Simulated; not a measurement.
**LiPb: elastic constants**

Aim: for LiPb, relax to small forces and stress and get the elastic tensor.

Program: an electronic-structure code. Level of theory: DFT PBE, scalar-relativistic, plane waves, PAW. These are calculated values, not measurements.

1 further run of the same task is left out (set aside as unsound or not needed).

## (1) Starting point

The structure is cubic, space group Pm-3m (No. 221). The conventional cell has a = 3.576 Å, b = 3.576 Å, c = 3.576 Å, α = 90.00°, β = 90.00°, γ = 90.00°. Li (site symmetry m-3m) has 8 Pb at 3.10 Å as nearest neighbours. Around Pb (site symmetry m-3m) lie 8 Li at 3.10 Å.

Structure file:

```
Li Pb
1.0
     3.57614    0.00000    0.00000
     0.00000    3.57614    0.00000
     0.00000    0.00000    3.57614
Li Pb
1 1
Direct
  0.50000 0.50000 0.50000
  0.00000 0.00000 0.00000
```

This cell was relaxed beforehand with the same method: volume 22.87 Å³/atom, gap on the mesh none (metal).

## (2) Tight relaxation for the response runs, with the smearing for a metal

Response functions are second derivatives at a minimum, so forces and stress are first brought close to zero on the mesh and occupations that the response runs use.

The input, input.yaml:

```yaml
crystal:
  lattice:
    - [3.5761384134, 0.0, 0.0]
    - [0.0, 3.5761384134, 0.0]
    - [0.0, 0.0, 3.5761384134]
  atoms:
    - { symbol: Li, position: [0.5, 0.5, 0.5] }
    - { symbol: Pb, position: [0.0, 0.0, 0.0] }
basis:
  ecutwfc: 420
kpoints:
  mp_grid: { grid: [12, 12, 12] }
hamiltonian:
  xc: pbe
scf:
  occupations: { method: fermi_dirac, width: 0.15 }
output:
  forces: true
  stress: true
  eigenvalues: true
relax:
  adjacent_minimum: "off"
  f_tol: 0.001
  max_steps: 60
  cell: { stress_tol: 0.01 }
```

Started as:

```bash
$ dft run input.yaml --threads 1 --pin off --max-ram 2560MiB --backend cpu --events-out ev --progress --plain --runs-dir out
```

Standard output (excerpt; [...] marks lines left out):

```text
Warning: RAYON_NUM_THREADS=1 ignored (pool sized by the plan → 1); use --threads N
[...]
Pseudopotentials: kind: paw
Pseudopotential: Li, paw, valence charge 3, recommended cutoff 420 eV (normal), Li.paw
Pseudopotential: Pb, paw, valence charge 14, recommended cutoff 420 eV (normal), Pb.paw
Functional definition: PBE
[...]
Crystal: 2 atoms, lattice volume = 45.734 Å³
Basis set: ecut = 420 eV, 895 PW (Γ), exchange–correlation on 48×48×48 points (8 copies of the dense FFT grid, shifted against one another)
Bands: 13, of which v1, the nominal top of the filled ones, is band 9 counted from 1 (8 counted from 0)
Symmetry: 48 space group operations
Space group: Pm-3m (ITA 221), of the structure as read, at distance tolerance 3.6e-5 Å
k-points: 84 of 1728
[...]
SCF iter   1: F=—  HF=-12111.674620 eV  |F-HF|=—  |Δ(HF+E_count)|=         —  Δρ=6.51e-4  dr2=7.10e-5  ethr=1.77e-3  ⟨swp⟩=5.9  Hψ=6142  notcnv=0
[...]
relax step   1: F+E_penalty+E_count = -12111.67389348 eV  Δ(F+E_penalty+E_count) = +0.000e0 eV  max|allowed force component| = 1.561e-30 eV/Å  Δτ_max = 0.0000 Å  P = +0.049 GPa  Ω = 45.734 Å³  (6 SCF iters, dr2 threshold 1.00e-7 eV, accepted)
[...]
relax step   2: F+E_penalty+E_count = -12111.67389631 eV  Δ(F+E_penalty+E_count) = -2.829e-6 eV  max|allowed force component| = 5.454e-31 eV/Å  Δτ_max = 0.0000 Å  P = -0.008 GPa  Ω = 45.815 Å³  energy of the carried Pulay correction = -7.548e-6 eV  (4 SCF iters, dr2 threshold 5.92e-9 eV, accepted)
[...]
relax step   3: F+E_penalty+E_count = -12111.67390294 eV  Δ(F+E_penalty+E_count) = -6.635e-6 eV  max|allowed force component| = 6.451e-31 eV/Å  Δτ_max = 0.0000 Å  P = -0.008 GPa  Ω = 45.815 Å³  stress off target by 7.57e-3 GPa  SCF on the basis re-selected at this cell (its energy is not [...]
SCF converged after 6 iterations
Free energy (F): -12111.673903 eV
[...]
E sigma→0 (E₀):  -12111.644854 eV
Entropy (-TS):   -0.058098 eV (-29.049 meV/atom)
Fermi energy:    7.867815 eV
[...]
--- Forces (eV/Å), atoms counted from 1 ---
  atom   1  Li     0.00000000    -0.00000000     0.00000000
  atom   2  Pb    -0.00000000    -0.00000000    -0.00000000
[...]
--- Stress (GPa, compression-positive) ---
       -0.007565       0.000000       0.000000
        0.000000      -0.007565       0.000000
        0.000000       0.000000      -0.007565
  P = ⅓ Tr σ = -0.0076 GPa (-0.076 kbar)
--- Band table (eV; the first three rows and the last of 84) ---
  k-point 0: bands = ["-38.8587", "-8.9966", "-8.9966", "-8.7780", "-8.7780", "-8.7780", "-2.4603", "10.0928", "10.0928", "10.0928", "12.9783", "14.2057", "14.2057"]
[...]
--- Relaxed structure (2 steps of the walk, 2 accepted, 1 SCFs on fresh bases) ---
  F+E_penalty+E_count = -12111.67390294 eV   max|allowed force component| = 6.451e-31 eV/Å   (the final SCF, on the basis selected at the relaxed cell)
  cell:  # Å, volume = 45.8154 Å³
    - [3.5782477923525016, 3.209883240645393e-35, -4.012354050806741e-35]
    - [3.209883240645393e-35, 3.5782477923525016, 0.0]
    - [-4.012354050806741e-35, 0.0, 3.5782477923525016]
  atoms:
    - { symbol: Li, position: [0.5, 0.5, 0.5] }
    - { symbol: Pb, position: [2.454330194058407e-37, -4.3827324893900123e-38, -5.026911708464872e-88] }
```

Wall time 20 s (1 thread of Intel Xeon at 2.50GHz (Skylake/Cascade Lake), shared host); peak memory 0.37 GiB.

Step by step:

```csv
step,E - E(step 1) (eV/cell),largest force component (eV/Å),pressure (GPa),volume (Å³)
1,0.0000,0.0000,0.05,45.73
2,0.0000,0.0000,-0.01,45.82
3,0.0000,0.0000,-0.01,45.82
```

Step 1 is the start. Step 3 repeats the geometry before it on a plane-wave basis chosen anew for that cell, so its energy need not be comparable with the rows above.

|  | before | after | change |
| --- | --- | --- | --- |
| a (Å) | 3.576 | 3.578 | +0.1 % |
| b (Å) | 3.576 | 3.578 | +0.1 % |
| c (Å) | 3.576 | 3.578 | +0.1 % |
| volume (Å³/atom) | 22.87 | 22.91 | +0.2 % |
| shortest distance (Å) | 3.097 | 3.099 | +0.1 % |
| space group (0.01 Å) | Pm-3m | Pm-3m | same |

The run keeps the 48 symmetry operations of the start, so it could not have lowered the symmetry.

(Continued in part 2 of 2.)
